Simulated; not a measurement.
# NdAu: what a guessed cell relaxes into, part 3 of 3

The task: take a trial cell of NdAu to zero force and stress.

DFT PBE, scalar-relativistic, plane waves, PAW; 4f electrons in the core of a trivalent norm-conserving potential. The steps go on from the part before.

### 6 Relaxation on the finer mesh

The end of the coarse run is made exact in the group found at a tolerance of 0.06 Å and reduced to its primitive cell.

The input, input.yaml:

```yaml
crystal:
  lattice:
    - [3.7682325664, 0.0, 0.0]
    - [0.0, 3.7682325664, 0.0]
    - [0.0, 0.0, 3.5982702908]
  atoms:
    - { symbol: Nd, position: [0.0, 0.0, 0.0] }
    - { symbol: Au, position: [0.5, 0.5, 0.5] }
basis:
  ecutwfc: 660
kpoints:
  mp_grid: { grid: [14, 14, 16] }
hamiltonian:
  xc: pbe
  pseudopotentials:
    kind: paw
    paw: { Nd: "pseudopotentials/pbe/nc/lanthanide_3plus/Nd.nc.paw" }
scf:
  occupations: { method: gaussian, width: 0.1 }
output:
  forces: true
  stress: true
  eigenvalues: true
relax:
  adjacent_minimum: "off"
  f_tol: 0.01
  max_steps: 80
  cell: { stress_tol: 0.05 }
```

Launch:

```
$ dft run input.yaml --threads 1 --pin off --max-ram 2560MiB --backend cpu --events-out ev --progress --plain --runs-dir out
```

The log of the run:

```text
Warning: RAYON_NUM_THREADS=1 ignored (pool sized by the plan → 1); use --threads N
Nd: read from a norm-conserving record beside PAW files; such a site has no one-centre terms, and under a hybrid no exact exchange with its core (scaled_semilocal), whatever hamiltonian.pseudopotentials.frozen_core_exchange says
Engine: dft, aarch64-unknown-linux-gnu
Pseudopotentials: kind: paw
Pseudopotential: Nd, nc, valence charge 11, recommended cutoff 653.07327 eV (normal), <dir>
Pseudopotential: Au, paw, valence charge 19, recommended cutoff 420 eV (normal), Au.paw
Functional definition: PBE
  parameter kappa = 0.804
  parameter beta = 0.06672455060314922
  exchange = pbe_x(kappa = kappa, mu = beta*pi^2/3)
  correlation = pbe_c(beta = beta)
Crystal: 2 atoms, lattice volume = 51.094 Å³
Basis set: ecut = 660 eV, 1951 PW (Γ), exchange–correlation on 64×64×64 points (8 copies of the dense FFT grid, shifted against one another)
Bands: 19, of which v1, the nominal top of the filled ones, is band 15 counted from 1 (14 counted from 0)
Symmetry: 16 space group operations
Space group: P4/mmm (ITA 123), of the structure as read, at distance tolerance 3.7e-5 Å
k-points: 324 of 3136
Non-local potential: Nd, projectors of the file, l = 0: 2, l = 1: 2, l = 2: 2, l = 3: 1
Non-local potential: Au, projectors of the file, l = 0: 3, l = 1: 2, l = 2: 2, l = 3: 1
PAW form: soft (Blöchl's): semilocal exchange-correlation on the pseudo side does not see the compensation charge
PAW one-centre angular grid: Au, 590 points (default); XC on 64 Gauss nodes
Initial density: superposition of atomic densities (chi_scale 0.1, normalization cell, long waves kept (reshape's long-wave potential 0.00 eV rms))
Initial wavefunctions: pseudopotential atomic-orbital guess
Functional: x = pbe(κ = 0.804, μ = 0.2195149727645171), c = pbe(β = 0.06672455060314922)
SCF iter   1: F=—  HF=-14199.876442 eV  |F-HF|=—  |Δ(HF+E_count)|=         —  Δρ=2.80e-1  dr2=8.22e1  ethr=3.10e-3  ⟨swp⟩=4.1  Hψ=24511  notcnv=0
preconditioner: auto → Kerker (q_TF=auto, 2.497 Å⁻¹)  [metal: Δε(μ)=0.001 eV  Ē_g=9.680 eV  σ=0.100 eV  W_gap=0.01  n_scr=18 (ndim 8)  ℏωp=23.2 eV  f_vac=0.000  D(μ)=4.68/eV (n_scr^D=56)]
SCF iter   2: F=—  HF=-14193.518281 eV  |F-HF|=—  |Δ(HF+E_count)|=    6.36e0  Δρ=1.29e-1  dr2=1.65e1  ethr=3.10e-3  ⟨swp⟩=3.2  Hψ=15581  notcnv=0
SCF iter   3: F=—  HF=-14191.358900 eV  |F-HF|=—  |Δ(HF+E_count)|=    2.16e0  Δρ=4.77e-2  dr2=2.45e0  ethr=3.10e-3  ⟨swp⟩=2.7  Hψ=11955  notcnv=0  defer=13
SCF iter   4: F=—  HF=-14190.927049 eV  |F-HF|=—  |Δ(HF+E_count)|=   4.32e-1  Δρ=1.43e-2  dr2=2.32e-1  ethr=3.10e-3  ⟨swp⟩=2.5  Hψ=11233  notcnv=0  defer=14
SCF iter   5: F=—  HF=-14190.881636 eV  |F-HF|=—  |Δ(HF+E_count)|=   4.54e-2  Δρ=2.91e-3  dr2=9.38e-3  ethr=7.73e-4  ⟨swp⟩=2.0  Hψ=9461  notcnv=0  defer=14
SCF iter   6: F=—  HF=-14190.880196 eV  |F-HF|=—  |Δ(HF+E_count)|=   1.44e-3  Δρ=7.80e-4  dr2=6.85e-4  ethr=3.13e-5  ⟨swp⟩=1.5  Hψ=8776  notcnv=0  defer=14
SCF iter   7: F=—  HF=-14190.880092 eV  |F-HF|=—  |Δ(HF+E_count)|=   1.04e-4  Δρ=3.84e-4  dr2=1.78e-4  ethr=2.28e-6  ⟨swp⟩=2.0  Hψ=8295  notcnv=0  defer=14
SCF iter   8: F=—  HF=-14190.880054 eV  |F-HF|=—  |Δ(HF+E_count)|=   3.75e-5  Δρ=8.87e-5  dr2=8.83e-6  ethr=5.92e-7  ⟨swp⟩=2.0  Hψ=8260  notcnv=0  defer=14
SCF iter   9: F=—  HF=-14190.880030 eV  |F-HF|=—  |Δ(HF+E_count)|=   2.46e-5  Δρ=4.51e-5  dr2=2.26e-6  ethr=2.94e-8  ⟨swp⟩=2.1  Hψ=8334  notcnv=0  defer=14
SCF iter  10: F=-14190.880029 eV  HF=-14190.880029 eV  |F-HF|=3.82e-8  |Δ(HF+E_count)|=   4.95e-7  Δρ=5.86e-6  dr2=4.41e-8  ethr=3.33e-10  ⟨swp⟩=5.2  Hψ=30738  notcnv=0
SCF 1 converged in 10 iterations: F = -14190.880029 eV  dr2 = 4.41e-8
relax step   1: F+E_penalty+E_count = -14190.88002919 eV  Δ(F+E_penalty+E_count) = +0.000e0 eV  max|allowed force component| = 1.578e-30 eV/Å  Δτ_max = 0.0000 Å  P = +0.036 GPa  Ω = 51.094 Å³  (10 SCF iters, dr2 threshold 1.00e-7 eV, accepted)
Crystal: 2 atoms, lattice volume = 51.116 Å³
Basis set: ecut = 660 eV, 1943 PW (Γ), exchange–correlation on 64×64×64 points (8 copies of the dense FFT grid, shifted against one another)
Initial density: handed on by an earlier stage of this run
Initial wavefunctions: those handed on with the density
iter 1 solved again at ethr=1.50e-5 eV; its pass at ethr=3.10e-3 eV (dr2=4.50e-3 eV) is discarded
SCF iter   1: F=—  HF=-14190.889578 eV  |F-HF|=—  |Δ(HF+E_count)|=         —  Δρ=2.24e-3  dr2=4.49e-3  ethr=1.50e-5  ⟨swp⟩=1.0  Hψ=38743  notcnv=0
preconditioner: auto → Kerker (q_TF=auto, 2.496 Å⁻¹)  [metal: Δε(μ)=0.014 eV  Ē_g=10.742 eV  σ=0.100 eV  W_gap=0.08  n_scr=18 (ndim 8)  ℏωp=23.2 eV  f_vac=0.000  D(μ)=1.44/eV (n_scr^D=6)]
SCF iter   2: F=—  HF=-14190.888708 eV  |F-HF|=—  |Δ(HF+E_count)|=   8.70e-4  Δρ=1.38e-3  dr2=1.89e-3  ethr=1.50e-5  ⟨swp⟩=1.0  Hψ=6156  notcnv=0
SCF iter   3: F=—  HF=-14190.888091 eV  |F-HF|=—  |Δ(HF+E_count)|=   6.17e-4  Δρ=1.90e-4  dr2=1.23e-5  ethr=6.30e-6  ⟨swp⟩=2.6  Hψ=9333  notcnv=0
SCF iter   4: F=—  HF=-14190.888059 eV  |F-HF|=—  |Δ(HF+E_count)|=   3.19e-5  Δρ=5.66e-5  dr2=2.89e-6  ethr=4.10e-8  ⟨swp⟩=2.5  Hψ=10801  notcnv=0
SCF iter   5: F=-14190.888059 eV  HF=-14190.888059 eV  |F-HF|=6.39e-8  |Δ(HF+E_count)|=   5.13e-7  Δρ=1.96e-5  dr2=1.86e-7  ethr=6.67e-10  ⟨swp⟩=5.2  Hψ=32954  notcnv=0
SCF 2 converged in 5 iterations: F = -14190.888059 eV  dr2 = 1.86e-7
relax step   2: F+E_penalty+E_count = -14190.88805856 eV  Δ(F+E_penalty+E_count) = -8.029e-3 eV  max|allowed force component| = 3.234e-29 eV/Å  Δτ_max = 0.0000 Å  P = +0.049 GPa  Ω = 51.116 Å³  energy of the carried Pulay correction = -3.823e-9 eV  (5 SCF iters, dr2 threshold 2.00e-7 eV, accepted)
Crystal: 2 atoms, lattice volume = 51.182 Å³
Basis set: ecut = 660 eV, 1935 PW (Γ), exchange–correlation on 64×64×64 points (8 copies of the dense FFT grid, shifted against one another)
iter 1 solved again at ethr=4.68e-6 eV; its pass at ethr=3.10e-3 eV (dr2=1.40e-3 eV) is discarded
SCF iter   1: F=—  HF=-14190.889791 eV  |F-HF|=—  |Δ(HF+E_count)|=         —  Δρ=1.27e-3  dr2=1.47e-3  ethr=4.68e-6  ⟨swp⟩=2.1  Hψ=36627  notcnv=0
preconditioner: auto → Kerker (q_TF=auto, 2.496 Å⁻¹)  [metal: Δε(μ)=0.007 eV  Ē_g=10.739 eV  σ=0.100 eV  W_gap=0.04  n_scr=18 (ndim 8)  ℏωp=23.2 eV  f_vac=0.000  D(μ)=1.47/eV (n_scr^D=6)]
SCF iter   2: F=—  HF=-14190.889507 eV  |F-HF|=—  |Δ(HF+E_count)|=   2.84e-4  Δρ=7.94e-4  dr2=6.41e-4  ethr=4.68e-6  ⟨swp⟩=1.0  Hψ=6156  notcnv=0
SCF iter   3: F=—  HF=-14190.889305 eV  |F-HF|=—  |Δ(HF+E_count)|=   2.02e-4  Δρ=1.17e-4  dr2=3.95e-6  ethr=2.14e-6  ⟨swp⟩=2.4  Hψ=9135  notcnv=0
SCF iter   4: F=—  HF=-14190.889284 eV  |F-HF|=—  |Δ(HF+E_count)|=   2.18e-5  Δρ=4.34e-5  dr2=9.73e-7  ethr=1.32e-8  ⟨swp⟩=2.3  Hψ=10896  notcnv=0
SCF iter   5: F=-14190.889284 eV  HF=-14190.889284 eV  |F-HF|=4.58e-8  |Δ(HF+E_count)|=   1.02e-7  Δρ=1.55e-5  dr2=7.89e-8  ethr=6.67e-10  ⟨swp⟩=3.5  Hψ=25777  notcnv=0
the search or the solves at the SCF's close seem to have found levels that the self-consistency loop had missed (the run counts 1). By its estimate they hold under 1e-12 electrons; where the run keeps them, the occupations were computed again with them
SCF 3 converged in 5 iterations: F = -14190.889284 eV  dr2 = 7.89e-8
relax step   3: F+E_penalty+E_count = -14190.88928350 eV  Δ(F+E_penalty+E_count) = -1.225e-3 eV  max|allowed force component| = 2.603e-29 eV/Å  Δτ_max = 0.0000 Å  P = -0.047 GPa  Ω = 51.182 Å³  energy of the carried Pulay correction = -1.460e-6 eV  (5 SCF iters, dr2 threshold 2.00e-7 eV, accepted)
Crystal: 2 atoms, lattice volume = 51.120 Å³
iter 1 solved again at ethr=1.48e-7 eV; its pass at ethr=3.10e-3 eV (dr2=4.45e-5 eV) is discarded
SCF iter   1: F=—  HF=-14190.889320 eV  |F-HF|=—  |Δ(HF+E_count)|=         —  Δρ=2.17e-4  dr2=5.29e-5  ethr=1.48e-7  ⟨swp⟩=2.6  Hψ=34075  notcnv=0
preconditioner: auto → Kerker (q_TF=auto, 2.496 Å⁻¹)  [metal: Δε(μ)=0.010 eV  Ē_g=10.736 eV  σ=0.100 eV  W_gap=0.06  n_scr=18 (ndim 8)  ℏωp=23.2 eV  f_vac=0.000  D(μ)=1.48/eV (n_scr^D=6)]
SCF iter   2: F=—  HF=-14190.889315 eV  |F-HF|=—  |Δ(HF+E_count)|=   5.00e-6  Δρ=8.09e-5  dr2=6.71e-6  ethr=1.48e-7  ⟨swp⟩=2.2  Hψ=7895  notcnv=0
SCF iter   3: F=—  HF=-14190.889286 eV  |F-HF|=—  |Δ(HF+E_count)|=   2.92e-5  Δρ=3.45e-5  dr2=9.56e-7  ethr=2.24e-8  ⟨swp⟩=2.0  Hψ=7491  notcnv=0
SCF iter   4: F=—  HF=-14190.889286 eV  |F-HF|=—  |Δ(HF+E_count)|=   2.54e-7  Δρ=6.27e-6  dr2=2.05e-8  ethr=3.19e-9  ⟨swp⟩=2.2  Hψ=9451  notcnv=0
SCF iter   5: F=-14190.889286 eV  HF=-14190.889286 eV  |F-HF|=2.48e-9  |Δ(HF+E_count)|=   2.96e-9  Δρ=2.16e-6  dr2=3.39e-9  ethr=2.26e-11  ⟨swp⟩=5.2  Hψ=23936  notcnv=0
SCF 4 converged in 5 iterations: F = -14190.889286 eV  dr2 = 3.39e-9
relax step   4: F+E_penalty+E_count = -14190.88928601 eV  Δ(F+E_penalty+E_count) = -2.504e-6 eV  max|allowed force component| = 3.274e-29 eV/Å  Δτ_max = 0.0000 Å  P = +0.045 GPa  Ω = 51.120 Å³  energy of the carried Pulay correction = +2.331e-7 eV  (5 SCF iters, dr2 threshold 6.79e-9 eV, accepted)
Initial wavefunctions: pseudopotential atomic-orbital guess (no wavefunctions were taken with the density)
iter 1 solved again at ethr=9.62e-8 eV; its pass at ethr=3.10e-3 eV (dr2=2.89e-5 eV) is discarded
SCF iter   1: F=—  HF=-14190.888368 eV  |F-HF|=—  |Δ(HF+E_count)|=         —  Δρ=4.77e-4  dr2=1.58e-6  ethr=9.62e-8  ⟨swp⟩=4.2  Hψ=44662  notcnv=0
preconditioner: auto → Kerker (q_TF=auto, 2.496 Å⁻¹)  [metal: Δε(μ)=0.011 eV  Ē_g=10.739 eV  σ=0.100 eV  W_gap=0.06  n_scr=18 (ndim 8)  ℏωp=23.2 eV  f_vac=0.000  D(μ)=1.47/eV (n_scr^D=6)]
SCF iter   2: F=—  HF=-14190.889048 eV  |F-HF|=—  |Δ(HF+E_count)|=   6.80e-4  Δρ=2.41e-4  dr2=4.01e-7  ethr=5.27e-9  ⟨swp⟩=2.1  Hψ=7928  notcnv=0
SCF iter   3: F=—  HF=-14190.889280 eV  |F-HF|=—  |Δ(HF+E_count)|=   2.32e-4  Δρ=5.49e-6  dr2=6.32e-9  ethr=1.34e-9  ⟨swp⟩=1.9  Hψ=6842  notcnv=0
SCF iter   4: F=—  HF=-14190.889280 eV  |F-HF|=—  |Δ(HF+E_count)|=   7.12e-8  Δρ=8.75e-7  dr2=3.93e-10  ethr=2.11e-11  ⟨swp⟩=2.2  Hψ=10892  notcnv=0
SCF iter   5: F=—  HF=-14190.889280 eV  |F-HF|=—  |Δ(HF+E_count)|=   1.42e-9  Δρ=3.00e-7  dr2=1.05e-10  ethr=1.31e-12  ⟨swp⟩=1.9  Hψ=8743  notcnv=0
SCF iter   6: F=-14190.889280 eV  HF=-14190.889280 eV  |F-HF|=3.64e-12  |Δ(HF+E_count)|=  1.09e-11  Δρ=7.98e-8  dr2=4.84e-12  ethr=1.00e-12  ⟨swp⟩=5.8  Hψ=30934  notcnv=0
SCF 5 converged in 6 iterations: F = -14190.889280 eV  dr2 = 4.84e-12
relax step   5: F+E_penalty+E_count = -14190.88928023 eV  Δ(F+E_penalty+E_count) = +5.776e-6 eV  max|allowed force component| = 3.274e-29 eV/Å  Δτ_max = 0.0000 Å  P = +0.045 GPa  Ω = 51.120 Å³  stress off target by 4.77e-2 GPa  SCF on the basis re-selected at this cell (its energy is not comparable with the rows above)  (6 SCF iters)
basis re-selected at this cell: Δ(F+E_penalty+E_count) = +5.776e-6 eV, ΔP = +0.000 GPa vs the last step (what re-selecting the basis moved, of the pressure what is left beyond the Pulay correction that the steps carried, after the strain that the cell walked since its last selection, with what the two solves' SCF thresholds leave and, on support functions, any second-order correction that the steps lacked; it is no measure of the basis error at this ecutwfc). This SCF's stress stands 4.77e-2 GPa from its target on what of the cell is left free (relax.cell.stress_tol is 5.00e-2 GPa) and its largest allowed force component is 3.27e-29 eV/Å (relax.f_tol is 1.00e-2 eV/Å): within both
SCF converged after 6 iterations
Free energy (F): -14190.889280 eV
Harris-Foulkes:  -14190.889280 eV  (|F-HF|=3.64e-12)
Internal energy: -14190.881914 eV  (E = F + TS)
E sigma→0 (E₀):  -14190.885597 eV
Entropy (-TS):   -0.007366 eV (-3.683 meV/atom)
Fermi energy:    14.491591 eV
--- Per-component energies (eV) ---
  E_band       = -369.129565
  E_kinetic    = 844.657392
  E_local      = -2813.107856  (includes V_loc(G=0)·N_el)
  E_nonlocal   = 123.605457
  E_hartree    = 1146.175529
  E_xc         = -483.279241
  E_vxc        = -455.983896  (∫ρ·V_xc dr)
  E_paw        = -9705.599798  (= ΣΔE_a)
  E_vpaw       = -360.651901  (= ΣTr[D̂ρ^β])
  E_aug_tail   = 0.000083  (compensation charges beyond the density's cutoff)
  E_ewald      = -3303.333481
  E_smearing   = -0.007366  (= −TS)
  E_closure    = -0.000000  (closes the sum)
  Σ components = -14190.889280   (vs F -14190.889280, Δ=0.00e0)
--- Forces (eV/Å), atoms counted from 1 ---
  atom   1  Nd     0.00000000    -0.00000000     0.00000000
  atom   2  Au     0.00000000     0.00000000    -0.00000000
  max |Σ_I F_I| component: 6.07e-29 eV/Å
--- Stress (GPa, compression-positive) ---
        0.047727       0.000000       0.000000
        0.000000       0.047727      -0.000000
        0.000000      -0.000000       0.040135
  P = ⅓ Tr σ = 0.0452 GPa (0.452 kbar)
--- Band table (eV; the first three rows and the last of 324) ---
  k-point 0: bands = ["-91.3766", "-42.7833", "-42.7827", "-42.7827", "-23.9075", "-4.7805", "-4.7805", "-4.7721", "7.7385", "9.1991", "9.1992", "10.2246", "10.2344", "10.2344", "15.0345", "15.0575", "18.9845", "18.9999", "18.9999"]
  k-point 1: bands = ["-91.3766", "-42.7834", "-42.7827", "-42.7827", "-23.9060", "-4.7955", "-4.7790", "-4.7790", "7.8049", "9.2140", "9.2333", "10.2305", "10.2317", "10.2317", "15.0293", "15.0577", "18.5963", "18.5963", "18.9650"]
  k-point 2: bands = ["-91.3766", "-42.7839", "-42.7827", "-42.7827", "-23.9018", "-4.8614", "-4.7749", "-4.7749", "7.9997", "9.2570", "9.3316", "10.2246", "10.2246", "10.2477", "14.9484", "15.0967", "17.9298", "17.9298", "18.9097"]
  k-point 323: bands = ["-91.3764", "-42.7869", "-42.7861", "-42.7861", "-23.8008", "-5.1903", "-5.1789", "-5.1789", "9.9669", "9.9669", "9.9735", "10.8568", "10.8651", "12.6168", "12.6168", "12.6293", "14.0277", "20.1699", "20.2065"]
--- Relaxed structure (4 steps of the walk, 4 accepted, 1 SCFs on fresh bases) ---
  F+E_penalty+E_count = -14190.88928023 eV   max|allowed force component| = 3.274e-29 eV/Å   (the final SCF, on the basis selected at the relaxed cell)
  cell:  # Å, volume = 51.1196 Å³
    - [3.7163158297728804, 2.078024815418521e-34, 0.0]
    - [2.078024815418521e-34, 3.7163158297728804, 0.0]
    - [0.0, 0.0, 3.7013699669901245]
  atoms:
    - { symbol: Nd, position: [-1.2378114943470586e-35, -1.1978820913036052e-36, 0.0] }
    - { symbol: Au, position: [0.49999999999999994, 0.49999999999999994, 0.5] }
```

It took 2 min on 1 thread of Arm Neoverse V2, shared host; peak memory 0.71 GiB.

The steps of the relaxation:

| step | E - E(step 1) (eV/cell) | largest force component (eV/Å) | pressure (GPa) | volume (Å³) |
| --- | --- | --- | --- | --- |
| 1 | 0.0000 | 0.0000 | 0.04 | 51.09 |
| 2 | -0.0080 | 0.0000 | 0.05 | 51.12 |
| 3 | -0.0093 | 0.0000 | -0.05 | 51.18 |
| 4 | -0.0093 | 0.0000 | 0.04 | 51.12 |
| 5 | -0.0093 | 0.0000 | 0.05 | 51.12 |

Step 1 is the start. Step 5 repeats the geometry before it on a plane-wave basis chosen anew for that cell, so its energy need not be comparable with the rows above.

|  | before | after | change |
| --- | --- | --- | --- |
| a (Å) | 3.768 | 3.716 | -1.4 % |
| b (Å) | 3.768 | 3.716 | -1.4 % |
| c (Å) | 3.598 | 3.701 | +2.9 % |
| volume (Å³/atom) | 25.55 | 25.56 | +0.1 % |
| shortest distance (Å) | 3.215 | 3.214 | 0.0 % |
| space group (0.01 Å) | P4/mmm | P4/mmm | same |

Forces and stress were held to the start's 16 operations: a distortion of lower symmetry was not tested.

### 7 Results

The summary covers parts 1 to 3. Changes of volume or cell count from the first structure of part 1.

| quantity | value |
| --- | --- |
| symmetry at the end (tolerance 0.05 Å) | space group Pm-3m (No. 221) |
| conventional cell | a = 3.711 Å, b = 3.711 Å, c = 3.711 Å, α = 90.00°, β = 90.00°, γ = 90.00° |
| volume | 25.56 Å³/atom |
| energy over the elements | -0.78 eV/atom |
| gap on the mesh | none (metal) |

In words: The symmetry goes from space group P4/mmm (No. 123) to space group Pm-3m (No. 221) (read at 0.05 Å; 0.001 Å gives P4/mmm (No. 123)), and the volume per atom grows by 20.0 % from the first guess. It lies below the elements, which doesn't yet make it stable: competing phases were not computed in this session. No finished test with a distortion of lower symmetry is shown, so the end may be a saddle point. Spin-orbit coupling is left out for Au, Nd. The lanthanide's 4f electrons sit in the core of its potential, so it is trivalent by construction and shows no f bands or moments.

